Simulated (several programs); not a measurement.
## BeF2 (P3_121) from semi-empirical methods to plane-wave DFT

The symmetry is P3_121 (No. 152, trigonal); conventional cell a = 4.680 Å, c = 5.138 Å, 10.83 Å³ an atom. Be has 4 F at 1.55 Å; F has 2 Be at 1.55 Å. The values are computed, spin-unpolarised, and not measurements.

```xyz
9
Lattice="4.6796 0.0000 0.0000 -2.3398 4.0527 0.0000 0.0000 0.0000 5.1385" Properties=species:S:1:pos:R:3 pbc="T T T"
Be    2.1669    0.0000    1.7128
Be   -1.0834    1.8766    3.4257
Be    1.2564    2.1761    0.0000
F     1.2786    1.1298    1.1442
F     3.0619    0.5424    2.8570
F     2.6789    2.3805    4.5698
F     0.3391    1.6722    3.9943
F    -1.0612    2.9229    2.2815
F     0.7221    3.5102    0.5686
```

Gaps and times are for a single point on this cell; volume and bulk modulus come from each method's own relaxation or energy curve at fixed shape, which is too stiff where a cell has free coordinates or axes. Times are rough, from shared hosts (Arm Neoverse V1; NVIDIA H100 80GB HBM3), and each method has its own mesh and cell size. A double dagger marks a value from a curve with shape and coordinates held. PM6 (MOPAC), PM7 (MOPAC), GFN1-xTB (tblite), GFN2-xTB (tblite) treat a cluster of cells at its zone centre, which samples few k points: where these miss a band edge, the gap comes out too large for that reason alone. Gaps from k meshes are read at a limited set of points (mesh, symmetry points, PBE's band edges), so each method's own least gap may be somewhat smaller. xTB and the PM methods were fitted mostly to molecules, and can miss a solid's gap by electronvolts. Minimal bases can be far off for gaps. Times of the plane-wave rungs are withheld (a dash), since they come from other jobs, hosts and meshes; the meshes of hybrids and Hartree-Fock don't converge their gaps to the digits shown. GLLB-SC's gap includes the derivative discontinuity. d marks a direct gap, i an indirect one (no mark: not told apart), a dash a value that wasn't computed or didn't pass its checks.

```json
{"method": "light PBE (260 eV, its own mesh)", "kind": "light plane-wave", "gap (eV)": "8.67 i", "own volume (Å³/atom)": "–", "bulk modulus (GPa)": "–", "atoms computed": "9", "processor time": "–"}
{"method": "PM7 (MOPAC)", "kind": "semi-empirical", "gap (eV)": "12.74", "own volume (Å³/atom)": "–", "bulk modulus (GPa)": "–", "atoms computed": "cluster", "processor time": "–"}
{"method": "PM6 (MOPAC)", "kind": "semi-empirical", "gap (eV)": "14.80", "own volume (Å³/atom)": "–", "bulk modulus (GPa)": "–", "atoms computed": "cluster", "processor time": "–"}
{"method": "GFN1-xTB (tblite)", "kind": "tight binding", "gap (eV)": "4.02", "own volume (Å³/atom)": "11.54‡", "bulk modulus (GPa)": "71‡", "atoms computed": "cluster", "processor time": "–"}
{"method": "GFN2-xTB (tblite)", "kind": "tight binding", "gap (eV)": "12.67", "own volume (Å³/atom)": "10.81‡", "bulk modulus (GPa)": "82‡", "atoms computed": "cluster", "processor time": "–"}
{"method": "PBE", "kind": "semilocal", "gap (eV)": "8.63 i", "own volume (Å³/atom)": "11.95", "bulk modulus (GPa)": "87‡", "atoms computed": "9", "processor time": "–"}
{"method": "PBE/SZV (CP2K)", "kind": "small basis", "gap (eV)": "6.71 i", "own volume (Å³/atom)": "–", "bulk modulus (GPa)": "–", "atoms computed": "9", "processor time": "–"}
{"method": "PBE/DZVP (CP2K)", "kind": "small basis", "gap (eV)": "8.58 i", "own volume (Å³/atom)": "11.36‡", "bulk modulus (GPa)": "96‡", "atoms computed": "9", "processor time": "–"}
{"method": "r2SCAN", "kind": "semilocal", "gap (eV)": "9.43 i", "own volume (Å³/atom)": "10.83", "bulk modulus (GPa)": "103‡", "atoms computed": "9", "processor time": "–"}
{"method": "PBE0", "kind": "hybrid", "gap (eV)": "11.69 i", "own volume (Å³/atom)": "–", "bulk modulus (GPa)": "–", "atoms computed": "9", "processor time": "–"}
{"method": "HSE06", "kind": "hybrid", "gap (eV)": "10.91 i", "own volume (Å³/atom)": "–", "bulk modulus (GPa)": "–", "atoms computed": "9", "processor time": "–"}
{"method": "GLLB-SC (GPAW)", "kind": "model potential", "gap (eV)": "14.66", "own volume (Å³/atom)": "–", "bulk modulus (GPa)": "–", "atoms computed": "9", "processor time": "2.3 min"}
```

Against HSE06 (10.91 eV) the nearest gap at the points sampled is that of PBE0 (+0.78 eV) and the farthest that of GFN1-xTB (tblite) (-6.89 eV). HSE06 is only a yardstick of convenience: for gaps this wide it usually falls short of measured ones, so a larger value can be the better one.

Volumes against r2SCAN's: PBE +10.3 %.
